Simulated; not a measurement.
# Ta5Ga3: one candidate structure

Where does Ta5Ga3 go from the start given, structure reported for this formula (I4/mcm, No. 140)?

Computed with an electronic-structure code (DFT PBE, scalar-relativistic, plane waves, PAW, unless a step's input says otherwise).

### Step 1. Starting point

Symmetry: I4/mcm, No. 140, tetragonal system. The conventional cell has a = 10.220 Å, b = 10.220 Å, c = 5.112 Å, α = 90.00°, β = 90.00°, γ = 90.00°. Ta (site symmetry -42m) is surrounded by 2 Ta at 2.56 Å and 4 Ga at 2.72 Å. Ta (site symmetry m) is surrounded by 6 Ga at 2.70 to 2.95 Å and 3 Ta at 2.94 to 2.98 Å. Ga (site symmetry m2m) is surrounded by 10 Ta at 2.70 to 2.95 Å. Ga (site symmetry 422) has 2 Ga at 2.56 Å and 8 Ta at 2.71 Å as nearest neighbours.

Coordinates:

```cif
data_structure
_symmetry_space_group_name_H-M 'I4/mcm'
_symmetry_Int_Tables_number 140
_cell_length_a 10.2199
_cell_length_b 10.2199
_cell_length_c 5.1121
_cell_angle_alpha 90.000
_cell_angle_beta 90.000
_cell_angle_gamma 90.000
_cell_volume 533.94
loop_
_atom_site_label
_atom_site_type_symbol
_atom_site_symmetry_multiplicity
_atom_site_Wyckoff_symbol
_atom_site_fract_x
_atom_site_fract_y
_atom_site_fract_z
_atom_site_occupancy
Ta1 Ta 4 b 0.00000 0.50000 0.75000 1
Ta2 Ta 16 k 0.07527 0.22141 0.00000 1
Ga1 Ga 8 h 0.83391 0.66609 0.50000 1
Ga2 Ga 4 a 0.00000 0.00000 0.25000 1
```

### Step 2. Quick check of gap, pressure and forces

The input, input.yaml:

```yaml
crystal:
  lattice:
    - [-5.10995, 5.10995, 2.55605]
    - [5.10995, -5.10995, 2.55605]
    - [5.10995, 5.10995, -2.55605]
  atoms:
    - { symbol: Ta, position: [0.75, 0.25, 0.5] }
    - { symbol: Ta, position: [0.25, 0.75, 0.5] }
    - { symbol: Ta, position: [0.72141, 0.57527, 0.29668] }
    - { symbol: Ta, position: [0.57527, 0.27859, 0.85386] }
    - { symbol: Ta, position: [0.27859, 0.42473, 0.70332] }
    - { symbol: Ta, position: [0.42473, 0.72141, 0.14614] }
    - { symbol: Ta, position: [0.77859, 0.07527, 0.85386] }
    - { symbol: Ta, position: [0.92473, 0.77859, 0.70332] }
    - { symbol: Ta, position: [0.22141, 0.92473, 0.14614] }
    - { symbol: Ta, position: [0.07527, 0.22141, 0.29668] }
    - { symbol: Ga, position: [0.66609, 0.83391, 0.5] }
    - { symbol: Ga, position: [0.83391, 0.33391, 0.16782] }
    - { symbol: Ga, position: [0.33391, 0.16609, 0.5] }
    - { symbol: Ga, position: [0.16609, 0.66609, 0.83218] }
    - { symbol: Ga, position: [0.75, 0.75, 0.0] }
    - { symbol: Ga, position: [0.25, 0.25, 0.0] }
basis:
  ecutwfc: 420
kpoints:
  mp_grid: { grid: [4, 4, 4] }
hamiltonian:
  xc: pbe
scf:
  occupations: { method: gaussian, width: 0.1 }
  lower_state_search: "off"
output:
  forces: true
  stress: true
  eigenvalues: true
```

Run with:

```sh
$ dft run input.yaml --threads 4 --pin off --max-ram 8192MiB --backend cpu --events-out ev --progress --plain --runs-dir out
```

The log of the run, shortened:

```text
[...]
SCF converged after 7 iterations
Free energy (F): -122024.738694 eV
[...]
E sigma→0 (E₀):  -122024.709792 eV
Entropy (-TS):   -0.057804 eV (-3.613 meV/atom)
Fermi energy:    17.088801 eV
[...]
--- Forces (eV/Å), atoms counted from 1 ---
  atom   1  Ta     0.00000000    -0.00000000     0.00000000
  atom   2  Ta     0.00000000    -0.00000000     0.00000000
  atom   3  Ta     0.06945470     0.12092338    -0.00000000
  atom   4  Ta    -0.12092338     0.06945470     0.00000000
  atom   5  Ta    -0.06945470    -0.12092338     0.00000000
  atom   6  Ta     0.12092338    -0.06945470     0.00000000
  atom   7  Ta     0.06945470    -0.12092338     0.00000000
  atom   8  Ta    -0.12092338    -0.06945470    -0.00000000
[...]
--- Stress (GPa, compression-positive) ---
        2.608287       0.000000       0.000000
        0.000000       2.608287      -0.000000
        0.000000      -0.000000       1.615634
  P = ⅓ Tr σ = 2.2774 GPa (22.774 kbar)
--- Band table (eV; the first three rows and the last of 13) ---
[...]
```

Run time: 4.8 s. Hardware: 4 threads of an x86-64 CPU, shared host; peak memory 1.2 GiB.

Read-out: pressure 2.3 GPa, largest force 0.14 eV/Å, gap on this mesh none (metal). By this gap the next run takes a mesh of 8×8×8.

### Step 3. The relaxation

input.yaml, as its differences from that of step 2:

```diff
@@ -25,3 +25,3 @@
 kpoints:
-  mp_grid: { grid: [4, 4, 4] }
+  mp_grid: { grid: [8, 8, 8] }
 hamiltonian:
@@ -30,3 +30,2 @@
   occupations: { method: gaussian, width: 0.1 }
-  lower_state_search: "off"
 output:
@@ -35 +34,6 @@
   eigenvalues: true
+relax:
+  adjacent_minimum: "off"
+  f_tol: 0.01
+  max_steps: 80
+  cell: { stress_tol: 0.05 }
```

Run with:

```sh
$ dft run input.yaml --threads 4 --pin off --max-ram 8192MiB --backend cpu --events-out ev --progress --plain --runs-dir out
```

The log of the run:

```text
Warning: RAYON_NUM_THREADS=4 ignored (pool sized by the plan → 4); use --threads N
Engine: dft, x86_64-unknown-linux-gnu
Pseudopotentials: kind: paw
Pseudopotential: Ta, paw, valence charge 13, recommended cutoff 420 eV (normal), Ta.paw
Pseudopotential: Ga, paw, valence charge 13, recommended cutoff 420 eV (normal), Ga.paw
Functional definition: PBE
  parameter kappa = 0.804
  parameter beta = 0.06672455060314922
  exchange = pbe_x(kappa = kappa, mu = beta*pi^2/3)
  correlation = pbe_c(beta = beta)
Crystal: 16 atoms, lattice volume = 266.970 Å³
Basis set: ecut = 420 eV, 5201 PW (Γ), exchange–correlation on 108×108×108 points (8 copies of the dense FFT grid, shifted against one another)
Bands: 125, of which v1, the nominal top of the filled ones, is band 104 counted from 1 (103 counted from 0)
Symmetry: 16 space group operations
Space group: I4/mcm (ITA 140), of the structure as read, at distance tolerance 6.4e-5 Å
k-points: 59 of 512
Non-local potential: Ta, projectors of the file, l = 0: 3, l = 1: 2, l = 2: 2, l = 3: 1
Non-local potential: Ga, projectors of the file, l = 0: 2, l = 1: 2, l = 2: 3, l = 3: 1
PAW form: soft (Blöchl's): semilocal exchange-correlation on the pseudo side does not see the compensation charge
PAW one-centre angular grid: Ta, 590 points (default); XC on 64 Gauss nodes
PAW one-centre angular grid: Ga, 590 points (default); XC on 64 Gauss nodes
Initial density: superposition of atomic densities (neutral atoms: chi_scale 0, normalization atom), corrected by the library's trained network
Initial wavefunctions: pseudopotential atomic-orbital guess
Functional: x = pbe(κ = 0.804, μ = 0.2195149727645171), c = pbe(β = 0.06672455060314922)
SCF iter   1: F=—  HF=-122024.775946 eV  |F-HF|=—  |Δ(HF+E_count)|=         —  Δρ=4.32e-3  dr2=6.43e-2  ethr=1.77e-3  ⟨swp⟩=5.7  Hψ=28543  notcnv=0  defer=11
preconditioner: auto → Kerker (q_TF=auto, 2.617 Å⁻¹)  [metal: Δε(μ)=0.017 eV  Ē_g=10.617 eV  σ=0.100 eV  W_gap=0.09  n_scr=86 (ndim 8)  ℏωp=25.7 eV  f_vac=0.000  D(μ)=9.35/eV (n_scr^D=58)]
SCF iter   2: F=—  HF=-122024.767341 eV  |F-HF|=—  |Δ(HF+E_count)|=   8.61e-3  Δρ=2.54e-3  dr2=2.47e-2  ethr=3.09e-5  ⟨swp⟩=1.0  Hψ=8496  notcnv=0  defer=18
SCF iter   3: F=—  HF=-122024.762484 eV  |F-HF|=—  |Δ(HF+E_count)|=   4.86e-3  Δρ=5.00e-4  dr2=1.09e-3  ethr=1.19e-5  ⟨swp⟩=2.0  Hψ=10373  notcnv=0  defer=18
SCF iter   4: F=—  HF=-122024.762140 eV  |F-HF|=—  |Δ(HF+E_count)|=   3.44e-4  Δρ=2.38e-4  dr2=2.38e-4  ethr=5.25e-7  ⟨swp⟩=2.0  Hψ=10288  notcnv=0  defer=18
SCF iter   5: F=—  HF=-122024.762073 eV  |F-HF|=—  |Δ(HF+E_count)|=   6.71e-5  Δρ=5.53e-5  dr2=1.70e-5  ethr=1.14e-7  ⟨swp⟩=2.0  Hψ=10348  notcnv=0  defer=18
SCF iter   6: F=—  HF=-122024.761746 eV  |F-HF|=—  |Δ(HF+E_count)|=   3.26e-4  Δρ=1.58e-5  dr2=1.32e-6  ethr=8.17e-9  ⟨swp⟩=2.0  Hψ=8619  notcnv=0  defer=18
SCF iter   7: F=-122024.761746 eV  HF=-122024.761746 eV  |F-HF|=1.10e-7  |Δ(HF+E_count)|=   2.06e-7  Δρ=4.25e-6  dr2=8.78e-8  ethr=4.81e-11  ⟨swp⟩=8.3  Hψ=35089  notcnv=0
SCF 1 converged in 7 iterations: F = -122024.761746 eV  dr2 = 8.78e-8
relax step   1: F+E_penalty+E_count = -122024.76174618 eV  Δ(F+E_penalty+E_count) = +0.000e0 eV  max|allowed force component| = 7.909e-2 eV/Å  Δτ_max = 0.0000 Å  P = +2.312 GPa  Ω = 266.970 Å³  (7 SCF iters, dr2 threshold 1.00e-7 eV, accepted)
[... 13 lines left out ...]
relax step   2: F+E_penalty+E_count = -122024.69418888 eV  Δ(F+E_penalty+E_count) = +6.756e-2 eV  max|allowed force component| = 7.944e-2 eV/Å  Δτ_max = 0.0171 Å  P = -4.109 GPa  Ω = 276.574 Å³  energy of the carried Pulay correction = -3.769e-3 eV  (6 SCF iters, dr2 threshold 1.60e-6 eV, rejected (line search))
[... 15 lines left out ...]
relax step   3: F+E_penalty+E_count = -122024.78777659 eV  Δ(F+E_penalty+E_count) = -2.603e-2 eV  max|allowed force component| = 1.278e-2 eV/Å  Δτ_max = 0.0056 Å  P = -0.093 GPa  Ω = 270.390 Å³  energy of the carried Pulay correction = -1.358e-3 eV  (10 SCF iters, accepted)
[... 10 lines left out ...]
relax step   4: F+E_penalty+E_count = -122024.78792481 eV  Δ(F+E_penalty+E_count) = -1.482e-4 eV  max|allowed force component| = 1.688e-3 eV/Å  Δτ_max = 0.0011 Å  P = +0.001 GPa  Ω = 270.259 Å³  energy of the carried Pulay correction = -1.306e-3 eV  (6 SCF iters, dr2 threshold 2.77e-8 eV, accepted)
[... 10 lines left out ...]
relax step   5: F+E_penalty+E_count = -122024.78924342 eV  Δ(F+E_penalty+E_count) = -1.319e-3 eV  max|allowed force component| = 1.707e-3 eV/Å  Δτ_max = 0.0000 Å  P = +0.005 GPa  Ω = 270.259 Å³  stress off target by 4.96e-3 GPa  SCF on the basis re-selected at this cell (its energy is not comparable with the rows above)  (6 SCF iters)
basis re-selected at this cell: Δ(F+E_penalty+E_count) = -1.319e-3 eV, ΔP = +0.004 GPa vs the last step (what re-selecting the basis moved, of the pressure what is left beyond the Pulay correction that the steps carried, after the strain that the cell walked since its last selection, with what the two solves' SCF thresholds leave and, on support functions, any second-order correction that the steps lacked; it is no measure of the basis error at this ecutwfc). This SCF's stress stands 4.96e-3 GPa from its target on what of the cell is left free (relax.cell.stress_tol is 5.00e-2 GPa) and its largest allowed force component is 1.71e-3 eV/Å (relax.f_tol is 1.00e-2 eV/Å): within both
SCF converged after 6 iterations
Free energy (F): -122024.789243 eV
Harris-Foulkes:  -122024.789243 eV  (|F-HF|=2.91e-11)
Internal energy: -122024.740011 eV  (E = F + TS)
E sigma→0 (E₀):  -122024.764627 eV
Entropy (-TS):   -0.049233 eV (-3.077 meV/atom)
Fermi energy:    16.815801 eV
--- Per-component energies (eV) ---
  E_band       = -973.707094
  E_kinetic    = 4358.221308
  E_local      = -15508.183835  (includes V_loc(G=0)·N_el)
  E_nonlocal   = 2674.650660
  E_hartree    = 6734.306759
  E_xc         = -2607.926223
  E_vxc        = -2400.204137  (∫ρ·V_xc dr)
  E_paw        = -95881.102924  (= ΣΔE_a)
  E_vpaw       = -3566.805670  (= ΣTr[D̂ρ^β])
  E_aug_tail   = 0.000729  (compensation charges beyond the density's cutoff)
  E_ewald      = -21794.706485
  E_smearing   = -0.049233  (= −TS)
  E_closure    = -0.000000  (closes the sum)
  Σ components = -122024.789243   (vs F -122024.789243, Δ=0.00e0)
--- Forces (eV/Å), atoms counted from 1 ---
  atom   1  Ta     0.00000000     0.00000000     0.00000000
  atom   2  Ta     0.00000000     0.00000000     0.00000000
  atom   3  Ta    -0.00170715    -0.00023266     0.00000000
  atom   4  Ta     0.00023266    -0.00170715    -0.00000000
  atom   5  Ta     0.00170715     0.00023266     0.00000000
  atom   6  Ta    -0.00023266     0.00170715    -0.00000000
  atom   7  Ta    -0.00170715     0.00023266     0.00000000
  atom   8  Ta     0.00023266     0.00170715    -0.00000000
  atom   9  Ta     0.00170715    -0.00023266     0.00000000
  atom  10  Ta    -0.00023266    -0.00170715     0.00000000
  atom  11  Ga     0.00043091    -0.00043091     0.00000000
  atom  12  Ga     0.00043091     0.00043091     0.00000000
  atom  13  Ga    -0.00043091     0.00043091     0.00000000
  atom  14  Ga    -0.00043091    -0.00043091     0.00000000
  atom  15  Ga     0.00000000     0.00000000     0.00000000
  atom  16  Ga     0.00000000     0.00000000     0.00000000
  max |Σ_I F_I| component: 6.94e-18 eV/Å
--- Stress (GPa, compression-positive) ---
        0.004958      -0.000000      -0.000000
       -0.000000       0.004958       0.000000
       -0.000000       0.000000       0.004010
  P = ⅓ Tr σ = 0.0046 GPa (0.046 kbar)
--- Band table (eV; the first three rows and the last of 59) ---
  k-point 0: bands = ["-50.9273", "-50.9134", "-50.9134", "-50.8980", "-50.8943", "-50.8836", "-50.8836", "-50.8751", "-50.6655", "-50.4816", "-18.1716", "-17.6527", "-17.6036", "-17.6036", "-17.5720", "-17.5534", "-17.5534", "-17.5388", "-17.5226", "-17.5226", "-17.5076", "-17.4899", "-17.4709", "-17.4501", "-17.4122", "-17.4122", "-17.3475", "-17.2743", "-17.2743", "-17.2597", "-17.2304", "-17.1948", "-17.1850", "-17.1850", "-17.1569", "-17.1569", "-17.1397", "-17.0055", "-17.0055", "-16.1498", "2.0368", "2.2315", "2.2315", "2.4332", "2.4426", "2.4780", "2.4967", "2.5688", "2.5688", "2.5733", "2.5733", "2.5799", "2.5819", "2.5887", "2.5887", "2.5895", "2.5913", "2.5913", "2.6087", "2.6220", "2.6233", "2.6318", "2.6330", "2.6348", "2.6348", "2.6371", "2.6439", "2.6485", "2.6485", "2.6958", "6.5841", "8.8084", "9.6104", "9.9199", "9.9199", "11.7442", "11.7442", "11.7499", "12.0591", "12.5494", "13.3411", "13.5743", "13.9162", "13.9162", "13.9243", "13.9243", "14.1179", "14.3032", "14.6514", "14.6514", "14.7295", "14.8327", "14.8327", "15.0037", "15.3112", "15.3265", "15.3943", "15.3943", "15.5796", "15.7940", "16.1462", "16.2062", "16.2062", "16.5906", "16.7818", "17.2446", "17.2446", "18.2291", "18.5378", "18.5378", "18.7649", "19.0847", "19.0847", "19.1021", "19.5439", "19.6737", "19.6737", "19.7804", "19.8582", "20.1434", "20.3341", "20.6056", "20.6056", "20.8439", "20.9874"]
[... 3 lines left out ...]
--- Relaxed structure (4 steps of the walk, 3 accepted, 1 SCFs on fresh bases) ---
  F+E_penalty+E_count = -122024.78924342 eV   max|allowed force component| = 1.707e-3 eV/Å   (the final SCF, on the basis selected at the relaxed cell)
  cell:  # Å, volume = 270.2589 Å³
    - [-5.135317609903081, 5.135317609903081, 2.5620371390736127]
    - [5.135317609903081, -5.135317609903081, 2.5620371390736127]
    - [5.135317609903081, 5.135317609903081, -2.5620371390736127]
  atoms:
    - { symbol: Ta, position: [0.75, 0.25000000000000006, 0.5] }
    - { symbol: Ta, position: [0.25000000000000006, 0.75, 0.5] }
    - { symbol: Ta, position: [0.7220448529334947, 0.5754186489459298, 0.29746350187942455] }
    - { symbol: Ta, position: [0.5754186489459298, 0.2779551470665052, 0.853373796012435] }
    - { symbol: Ta, position: [0.27795514706650515, 0.42458135105407013, 0.7025364981205753] }
    - { symbol: Ta, position: [0.42458135105407024, 0.7220448529334947, 0.14662620398756504] }
    - { symbol: Ta, position: [0.7779551470665051, 0.07541864894592974, 0.8533737960124349] }
    - { symbol: Ta, position: [0.9245813510540701, 0.7779551470665051, 0.7025364981205753] }
    - { symbol: Ta, position: [0.2220448529334948, 0.9245813510540702, 0.14662620398756504] }
    - { symbol: Ta, position: [0.07541864894592974, 0.22204485293349474, 0.29746350187942455] }
    - { symbol: Ga, position: [0.6657558834057941, 0.8342441165942058, 0.5] }
    - { symbol: Ga, position: [0.8342441165942058, 0.33424411659420583, 0.16848823318841166] }
    - { symbol: Ga, position: [0.33424411659420583, 0.16575588340579417, 0.5] }
    - { symbol: Ga, position: [0.1657558834057941, 0.665755883405794, 0.8315117668115882] }
    - { symbol: Ga, position: [0.75, 0.75, -5.3043678141933766e-21] }
    - { symbol: Ga, position: [0.25, 0.25, -5.3043678141933736e-21] }
```

Wall time 2.1 min (4 threads of an x86-64 CPU, shared host); peak memory 2 GiB.

Relaxation path:

```
step  E - E(step 1) (eV/cell)  largest force component (eV/Å)  pressure (GPa)  volume (Å³)
   1                   0.0000                          0.0791            2.31       266.97
   2                   0.0676                          0.0794           -4.11       276.57
   3                  -0.0260                          0.0128           -0.09       270.39
   4                  -0.0262                          0.0017            0.00       270.26
   5                  -0.0275                          0.0017            0.00       270.26
```

Step 1 is the start. Step 5 repeats the geometry before it on a plane-wave basis chosen anew for that cell, so its energy need not be comparable with the rows above. Step 2 was tried and not accepted.

Lengths and angles in the start's conventional setting:

|  | before | after | change |
| --- | --- | --- | --- |
| a (Å) | 10.220 | 10.271 | +0.5 % |
| b (Å) | 10.220 | 10.271 | +0.5 % |
| c (Å) | 5.112 | 5.124 | +0.2 % |
| volume (Å³/atom) | 16.69 | 16.89 | +1.2 % |
| shortest distance (Å) | 2.556 | 2.562 | +0.2 % |
| space group (0.01 Å) | I4/mcm | I4/mcm | same |

Forces and stress were held to the start's 16 operations: a distortion of lower symmetry was not tested.

### Step 4. Variant: occupations.method fermi_dirac, occupations.width 0.3, eigensolver.kind davidson

The input, input.yaml:

```yaml
crystal:
  lattice:
    - [-5.1353176099, 5.1353176099, 2.5620371391]
    - [5.1353176099, -5.1353176099, 2.5620371391]
    - [5.1353176099, 5.1353176099, -2.5620371391]
  atoms:
    - { symbol: Ta, position: [0.75, 0.25, 0.5] }
    - { symbol: Ta, position: [0.25, 0.75, 0.5] }
    - { symbol: Ta, position: [0.7220448529, 0.5754186489, 0.2974635019] }
    - { symbol: Ta, position: [0.5754186489, 0.2779551471, 0.853373796] }
    - { symbol: Ta, position: [0.2779551471, 0.4245813511, 0.7025364981] }
    - { symbol: Ta, position: [0.4245813511, 0.7220448529, 0.146626204] }
    - { symbol: Ta, position: [0.7779551471, 0.0754186489, 0.853373796] }
    - { symbol: Ta, position: [0.9245813511, 0.7779551471, 0.7025364981] }
    - { symbol: Ta, position: [0.2220448529, 0.9245813511, 0.146626204] }
    - { symbol: Ta, position: [0.0754186489, 0.2220448529, 0.2974635019] }
    - { symbol: Ga, position: [0.6657558834, 0.8342441166, 0.5] }
    - { symbol: Ga, position: [0.8342441166, 0.3342441166, 0.1684882332] }
    - { symbol: Ga, position: [0.3342441166, 0.1657558834, 0.5] }
    - { symbol: Ga, position: [0.1657558834, 0.6657558834, 0.8315117668] }
    - { symbol: Ga, position: [0.75, 0.75, 0.0] }
    - { symbol: Ga, position: [0.25, 0.25, 0.0] }
basis:
  ecutwfc: 420
kpoints:
  mp_grid: { grid: [8, 8, 8] }
hamiltonian:
  xc: pbe
scf:
  occupations: { method: fermi_dirac, width: 0.3 }
  eigensolver: { kind: davidson }
output:
  forces: true
  eigenvalues: true
  stress: true
```

Run with:

```sh
$ dft run input.yaml --threads 4 --pin off --max-ram 8192MiB --backend cpu --events-out ev --progress --plain --runs-dir out
```

The log of the run, shortened:

```text
Warning: RAYON_NUM_THREADS=4 ignored (pool sized by the plan → 4); use --threads N
band count auto-derived: 134 (N_el = 208.0; filled up to band 104; 125 by the electrons, moments and atoms)
[...]
[... 4 set-up lines as earlier in the session ...]
[...]
Crystal: 16 atoms, lattice volume = 270.259 Å³
Basis set: ecut = 420 eV, 5305 PW (Γ), exchange–correlation on 108×108×108 points (8 copies of the dense FFT grid, shifted against one another)
Bands: 134, of which v1, the nominal top of the filled ones, is band 104 counted from 1 (103 counted from 0)
[... 1 set-up line as earlier in the session ...]
Space group: I4/mcm (ITA 140), of the structure as read, at distance tolerance 6.5e-5 Å
k-points: 59 of 512
[...]
SCF converged after 8 iterations
Free energy (F): -122026.212427 eV
[...]
E sigma→0 (E₀):  -122024.731611 eV
Entropy (-TS):   -2.961631 eV (-185.102 meV/atom)
Fermi energy:    16.859600 eV
[...]
--- Forces (eV/Å), atoms counted from 1 ---
  atom   1  Ta    -0.00000000     0.00000000     0.00000000
  atom   2  Ta     0.00000000     0.00000000    -0.00000000
  atom   3  Ta     0.02660557     0.13240241     0.00000000
  atom   4  Ta    -0.13240241     0.02660557    -0.00000000
  atom   5  Ta    -0.02660557    -0.13240241     0.00000000
  atom   6  Ta     0.13240241    -0.02660557     0.00000000
  atom   7  Ta     0.02660557    -0.13240241     0.00000000
  atom   8  Ta    -0.13240241    -0.02660557     0.00000000
[...]
--- Stress (GPa, compression-positive) ---
        0.640584       0.000000       0.000000
        0.000000       0.640584       0.000000
        0.000000      -0.000000       1.359568
  P = ⅓ Tr σ = 0.8802 GPa (8.802 kbar)
--- Band table (eV; the first three rows and the last of 59) ---
[...]
```

Wall time 44 s (4 threads of an x86-64 CPU, shared host); peak memory 1.9 GiB.

```csv
run,ending,energy change,pressure (GPa),gap (eV),force (eV/Å),cycles,time
step 3,converged,0,0.0,0.00,0.00,-,2.1 min
variant,converged,+2.1 meV/atom (σ→0),0.9,0.00,0.14,8,44 s
```


### Step 5. Results

Formation energies count from the elements, computed with the same settings in runs not shown here.

| quantity | value |
| --- | --- |
| cell (conventional) | a = 10.271 Å, b = 10.271 Å, c = 5.124 Å, α = 90.00°, β = 90.00°, γ = 90.00° |
| space group | I4/mcm (No. 140) |
| volume | 16.89 Å³/atom |
| gap on the mesh | none (metal) |
| formation energy from the elements | -0.259 eV/atom |

What this shows: The space group stayed I4/mcm, and from the first guess the volume went from 16.69 to 16.89 Å³/atom. With -0.26 eV/atom it lies under the elements, which doesn't yet make it stable against other compounds of them. The runs treat Ta without spin-orbit coupling.
